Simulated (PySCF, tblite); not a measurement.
# GaO radical: EPR parameters

Aim: compute the EPR parameters of GaO radical (`[O]=[Ga]`).

Computed with tblite 0.8.0 and PySCF 2.14.0 and routines of our own; the level stands in each step. Atoms count from 0.

**Measured values to compare with.**

From Aldegunde, Hutson, Hyperfine structure of 2Sigma molecules containing alkaline-earth atoms, arXiv:1711.09467: a(iso) of 69Ga 1483 MHz; a(iso) of 17O 8 MHz.

The runs below are set against these values where they give the same quantity.

### Step 1. The system as given

2 atoms, charge 0, multiplicity 2; geometry from: force field or distance geometry start.

### Step 2. Relaxing the molecule with GFN2-xTB

The job: settings as JSON, then the geometry in Å.

```
{"job": {"kind": "relax", "xc": "GFN2-xTB", "basis": "xTB"}, "charge": 0, "multiplicity": 2}
O      0.776000    -0.003100    -0.002600
Ga    -0.773300     0.004300    -0.011500
```

Command:

```sh
$ OMP_NUM_THREADS=1 python heavy_run.py task.json out
```

One launch serves the whole session: the jobs run in the order shown.

What it wrote:

```text
step      E/eV     max force
  0    -142.45129    3.428
  1    -142.59898    0.026
  2    -142.59899    0.008
```

The steps of the relaxation:

| step | energy from step 0 (eV) | largest force (eV/Å) |
| --- | --- | --- |
| 0 | 0.0000 | 3.4281 |
| 1 | -0.1477 | 0.0260 |
| 2 | -0.1477 | 0.0080 |

The bond:

```
  bond  before (Å)  after (Å)  change (Å)
O0–Ga1       1.549      1.647      +0.097
```

The final coordinates are the input of the step that follows.

### Step 3. Harmonic vibrations with GFN2-xTB

The job: settings as JSON, then the geometry in Å.

```
{"job": {"kind": "ir", "xc": "GFN2-xTB", "basis": "xTB"}, "charge": 0, "multiplicity": 2}
O      0.824655    -0.003291    -0.002363
Ga    -0.821898     0.004559    -0.011786
```

What it wrote:

```text
mode    cm-1     km/mol
  1     721.3     25.69
```

The strongest bands and the atoms that carry them (share of the mass-weighted mode):

```csv
cm⁻¹,km/mol,atoms
721,25.7,"O0 81 %, Ga1 19 %"
```

### Step 4. Geometry optimisation at PBE0-D3(BJ)/def2-SVP

The job: settings as JSON, then the geometry in Å.

```
{"job": {"xc": "PBE0", "basis": "def2-SVP", "d3": "d3bj", "grid": 1, "maxiter": 30, "kind": "geom"}, "charge": 0, "multiplicity": 2}
O      0.824655    -0.003291    -0.002363
Ga    -0.821898     0.004559    -0.011786
```

What it wrote:

```text
step   0  E = -1999.37920762  max force = 0.038639
step   1  E = -1999.38110558  max force = 0.009740
step   2  E = -1999.38125875  max force = 0.003994
step   3  E = -1999.38128637  max force = 0.000279
step   4  E = -1999.38128663  max force = 0.000024
optimisation converged
```

It took 4.5 s on 1 thread of Intel Xeon Platinum 8375C at 2.90GHz, shared host; peak memory 0.26 GiB.

Along the way:

```csv
step,energy from step 0 (eV),largest force component (eV/Å)
0,0.0000,1.9869
1,-0.0516,0.5009
2,-0.0558,0.2054
3,-0.0566,0.0143
4,-0.0566,0.0012
```

The bond:

```csv
bond,before (Å),after (Å),change (Å)
O0–Ga1,1.647,1.707,+0.060
```

The end geometry stands in the next job.

```
                         at the end point           value
  point group (found at 0.08 Å tolerance)             C∞v
rotational constants (GHz, main isotopes)  13.362, 13.362
                        dipole moment (D)            3.38
                                     ⟨S²⟩           0.762
```

### Step 5. EPR parameters: BP86/pcH-1 Ga:dyall-v2z (BP86), spin–orbit

The job: settings as JSON, then the geometry in Å.

```
{"job": {"kind": "hepr", "xc": "BP86", "basis": {"default": "pcH-1", "Ga": "dyall-v2z"}, "rel": "so"}, "charge": 0, "multiplicity": 2}
O      0.848619    -0.021934    -0.029330
Ga    -0.858247    -0.015914    -0.036505
```

Level: BP86/pcH-1 Ga:dyall-v2z EPR parameters from three collinear SCF solutions, X2C with spin-orbit coupling, screened-nuclear two-electron part, Gaussian nuclei, gas phase.

What it wrote:

```text
spin-free SCF
coarse grid: 12600 points
cycle   1  E = -2019.0218090968  dE =  3.863e-01  |g| = 1.013e+00  |ddm| = 1.087e+00
cycle   2  E = -2011.6979012699  dE =  7.324e+00  |g| = 2.881e+00  |ddm| = 2.869e+00
cycle   3  E = -2019.3257255136  dE = -7.628e+00  |g| = 4.570e-01  |ddm| = 2.714e+00
cycle   4  E = -2018.3437521560  dE =  9.820e-01  |g| = 1.535e+00  |ddm| = 1.170e+00
cycle   5  E = -2019.1905174775  dE = -8.468e-01  |g| = 7.370e-01  |ddm| = 4.115e-01
cycle   6  E = -2019.4023029431  dE = -2.118e-01  |g| = 3.290e-01  |ddm| = 2.675e-01
cycle   7  E = -2019.4473624344  dE = -4.506e-02  |g| = 7.927e-02  |ddm| = 1.340e-01
cycle   8  E = -2019.4506814497  dE = -3.319e-03  |g| = 4.277e-03  |ddm| = 6.336e-02
cycle   9  E = -2019.4506867871  dE = -5.337e-06  |g| = 1.117e-03  |ddm| = 3.507e-03
final grid: 24504 points
cycle  10  E = -2019.4508337519  dE =  1.091e-05  |g| = 5.129e-03  |ddm| = 3.916e-03
cycle  11  E = -2019.4505375383  dE =  2.962e-04  |g| = 2.630e-02  |ddm| = 1.947e-02
cycle  12  E = -2019.4508455052  dE = -3.080e-04  |g| = 2.801e-04  |ddm| = 1.618e-02
cycle  13  E = -2019.4508455193  dE = -1.418e-08  |g| = 1.499e-04  |ddm| = 1.741e-04
cycle  14  E = -2019.4508455257  dE = -6.325e-09  |g| = 3.004e-05  |ddm| = 7.099e-05
converged SCF energy = -2019.4508455257
two-component SCF, magnetisation along principal axis 1
cycle   1  E = -2019.4204992735  dE = -2.019e+03  |FDS-SDF| = 1.312e+01
cycle   2  E = -2019.4857951590  dE = -6.530e-02  |FDS-SDF| = 3.978e-03
cycle   3  E = -2019.4857947407  dE =  4.182e-07  |FDS-SDF| = 1.942e-03
cycle   4  E = -2019.4857898432  dE =  4.898e-06  |FDS-SDF| = 5.097e-03
cycle   5  E = -2019.4857951064  dE = -5.263e-06  |FDS-SDF| = 9.023e-04
cycle   6  E = -2019.4857952389  dE = -1.326e-07  |FDS-SDF| = 7.712e-05
cycle   7  E = -2019.4857952394  dE = -4.347e-10  |FDS-SDF| = 5.309e-06
converged, E = -2019.4857952394
two-component SCF, magnetisation along principal axis 2
cycle   1  E = -2019.4204992735  dE = -2.019e+03  |FDS-SDF| = 1.312e+01
cycle   2  E = -2019.4857968603  dE = -6.530e-02  |FDS-SDF| = 3.982e-03
cycle   3  E = -2019.4857963148  dE =  5.455e-07  |FDS-SDF| = 2.097e-03
cycle   4  E = -2019.4857904403  dE =  5.875e-06  |FDS-SDF| = 5.559e-03
cycle   5  E = -2019.4857968294  dE = -6.389e-06  |FDS-SDF| = 8.711e-04
cycle   6  E = -2019.4857969455  dE = -1.161e-07  |FDS-SDF| = 7.732e-05
cycle   7  E = -2019.4857969459  dE = -4.475e-10  |FDS-SDF| = 5.375e-06
converged, E = -2019.4857969459
two-component SCF, magnetisation along principal axis 3
cycle   1  E = -2019.4204992735  dE = -2.019e+03  |FDS-SDF| = 1.312e+01
cycle   2  E = -2019.4857968603  dE = -6.530e-02  |FDS-SDF| = 3.982e-03
cycle   3  E = -2019.4857963148  dE =  5.455e-07  |FDS-SDF| = 2.097e-03
cycle   4  E = -2019.4857904402  dE =  5.875e-06  |FDS-SDF| = 5.559e-03
cycle   5  E = -2019.4857968294  dE = -6.389e-06  |FDS-SDF| = 8.711e-04
cycle   6  E = -2019.4857969455  dE = -1.161e-07  |FDS-SDF| = 7.732e-05
cycle   7  E = -2019.4857969459  dE = -4.470e-10  |FDS-SDF| = 5.375e-06
converged, E = -2019.4857969459

g tensor 1.96337 1.96337 2.00182   isotropic 1.97619

Hyperfine (MHz)
atom isotope      a_iso        A1        A2        A3
  0    17O       17.66    -159.15     106.07     106.07
  1   69Ga     1267.35    1125.65    1125.65    1550.76

Field gradients (au) and densities at the nuclei (bohr^-3)
atom        Vxx        Vyy        Vzz        centre      nuclear mean
  0 O     -0.9053    -0.9053     1.8107        313.988        313.977
  1 Ga     0.6739     0.6739    -1.3478      26111.719      26089.174
without picture change
  1 Ga                          -1.3999                     39493.623
```

Run time: 4.8 s. Hardware: 1 thread of Intel Xeon Platinum 8375C at 2.90GHz, shared host; peak memory 0.33 GiB.

Key values:

```
quantity   value
  g(iso)  1.9762
```

Mulliken spin populations:

```csv
atom,value (e)
O0,0.54
Ga1,0.46
```

### Step 6. EPR parameters: PBE/pcH-1 Ga:dyall-v2z (PBE), spin–orbit

The job: settings as JSON, then the geometry in Å.

```
{"job": {"kind": "hepr", "xc": "PBE", "basis": {"default": "pcH-1", "Ga": "dyall-v2z"}, "rel": "so"}, "charge": 0, "multiplicity": 2}
O      0.848619    -0.021934    -0.029330
Ga    -0.858247    -0.015914    -0.036505
```

Method: PBE/pcH-1 Ga:dyall-v2z EPR parameters from three collinear SCF solutions, X2C with spin-orbit coupling, screened-nuclear two-electron part, Gaussian nuclei, gas phase.

What it wrote:

```text
spin-free SCF
coarse grid: 12600 points
cycle   1  E = -2018.3681423901  dE =  3.921e-01  |g| = 1.030e+00  |ddm| = 1.089e+00
cycle   2  E = -2011.0012436184  dE =  7.367e+00  |g| = 2.883e+00  |ddm| = 2.937e+00
cycle   3  E = -2018.6572874609  dE = -7.656e+00  |g| = 4.970e-01  |ddm| = 2.794e+00
cycle   4  E = -2017.7181114489  dE =  9.392e-01  |g| = 1.525e+00  |ddm| = 1.182e+00
cycle   5  E = -2018.5316413105  dE = -8.135e-01  |g| = 7.517e-01  |ddm| = 3.969e-01
cycle   6  E = -2018.7419852612  dE = -2.103e-01  |g| = 3.652e-01  |ddm| = 2.549e-01
cycle   7  E = -2018.7971076953  dE = -5.512e-02  |g| = 9.209e-02  |ddm| = 1.453e-01
cycle   8  E = -2018.8016693247  dE = -4.562e-03  |g| = 4.723e-03  |ddm| = 7.440e-02
cycle   9  E = -2018.8016741007  dE = -4.776e-06  |g| = 1.356e-03  |ddm| = 3.508e-03
final grid: 24504 points
cycle  10  E = -2018.8018457319  dE =  1.513e-05  |g| = 6.140e-03  |ddm| = 4.622e-03
cycle  11  E = -2018.8014290785  dE =  4.167e-04  |g| = 3.130e-02  |ddm| = 2.298e-02
cycle  12  E = -2018.8018618300  dE = -4.328e-04  |g| = 9.182e-04  |ddm| = 1.934e-02
cycle  13  E = -2018.8018619704  dE = -1.405e-07  |g| = 1.939e-04  |ddm| = 3.818e-04
cycle  14  E = -2018.8018619809  dE = -1.046e-08  |g| = 4.209e-05  |ddm| = 1.196e-04
cycle  15  E = -2018.8018619822  dE = -1.291e-09  |g| = 1.142e-05  |ddm| = 5.390e-05
converged SCF energy = -2018.8018619822
two-component SCF, magnetisation along principal axis 1
cycle   1  E = -2018.7715334005  dE = -2.019e+03  |FDS-SDF| = 1.312e+01
cycle   2  E = -2018.8367765097  dE = -6.524e-02  |FDS-SDF| = 3.985e-03
cycle   3  E = -2018.8367759345  dE =  5.751e-07  |FDS-SDF| = 2.131e-03
cycle   4  E = -2018.8367697183  dE =  6.216e-06  |FDS-SDF| = 5.699e-03
cycle   5  E = -2018.8367764792  dE = -6.761e-06  |FDS-SDF| = 8.762e-04
cycle   6  E = -2018.8367765959  dE = -1.167e-07  |FDS-SDF| = 7.770e-05
cycle   7  E = -2018.8367765963  dE = -4.361e-10  |FDS-SDF| = 6.009e-06
converged, E = -2018.8367765963
two-component SCF, magnetisation along principal axis 2
cycle   1  E = -2018.7715334005  dE = -2.019e+03  |FDS-SDF| = 1.312e+01
cycle   2  E = -2018.8367782279  dE = -6.524e-02  |FDS-SDF| = 3.989e-03
cycle   3  E = -2018.8367775027  dE =  7.252e-07  |FDS-SDF| = 2.296e-03
cycle   4  E = -2018.8367703282  dE =  7.175e-06  |FDS-SDF| = 6.115e-03
cycle   5  E = -2018.8367782161  dE = -7.888e-06  |FDS-SDF| = 8.509e-04
cycle   6  E = -2018.8367783199  dE = -1.038e-07  |FDS-SDF| = 7.784e-05
cycle   7  E = -2018.8367783203  dE = -4.461e-10  |FDS-SDF| = 5.985e-06
converged, E = -2018.8367783203
two-component SCF, magnetisation along principal axis 3
cycle   1  E = -2018.7715334005  dE = -2.019e+03  |FDS-SDF| = 1.312e+01
cycle   2  E = -2018.8367782279  dE = -6.524e-02  |FDS-SDF| = 3.989e-03
cycle   3  E = -2018.8367775027  dE =  7.252e-07  |FDS-SDF| = 2.296e-03
cycle   4  E = -2018.8367703281  dE =  7.175e-06  |FDS-SDF| = 6.115e-03
cycle   5  E = -2018.8367782161  dE = -7.888e-06  |FDS-SDF| = 8.509e-04
cycle   6  E = -2018.8367783198  dE = -1.038e-07  |FDS-SDF| = 7.784e-05
cycle   7  E = -2018.8367783203  dE = -4.447e-10  |FDS-SDF| = 5.984e-06
converged, E = -2018.8367783203

g tensor 1.96406 1.96406 2.00183   isotropic 1.97665

Hyperfine (MHz)
atom isotope      a_iso        A1        A2        A3
  0    17O       13.19    -160.75     100.16     100.16
  1   69Ga     1291.35    1150.54    1150.54    1572.96

Field gradients (au) and densities at the nuclei (bohr^-3)
atom        Vxx        Vyy        Vzz        centre      nuclear mean
  0 O     -0.8875    -0.8875     1.7751        313.524        313.513
  1 Ga     0.6827     0.6827    -1.3655      26094.454      26071.988
without picture change
  1 Ga                          -1.4185                     39464.382
```

Wall time 5.1 s (1 thread of Intel Xeon Platinum 8375C at 2.90GHz, shared host); peak memory 0.33 GiB.

From this job:

| quantity | value |
| --- | --- |
| g(iso) | 1.9767 |

(Part 1 of 2 ends here.)
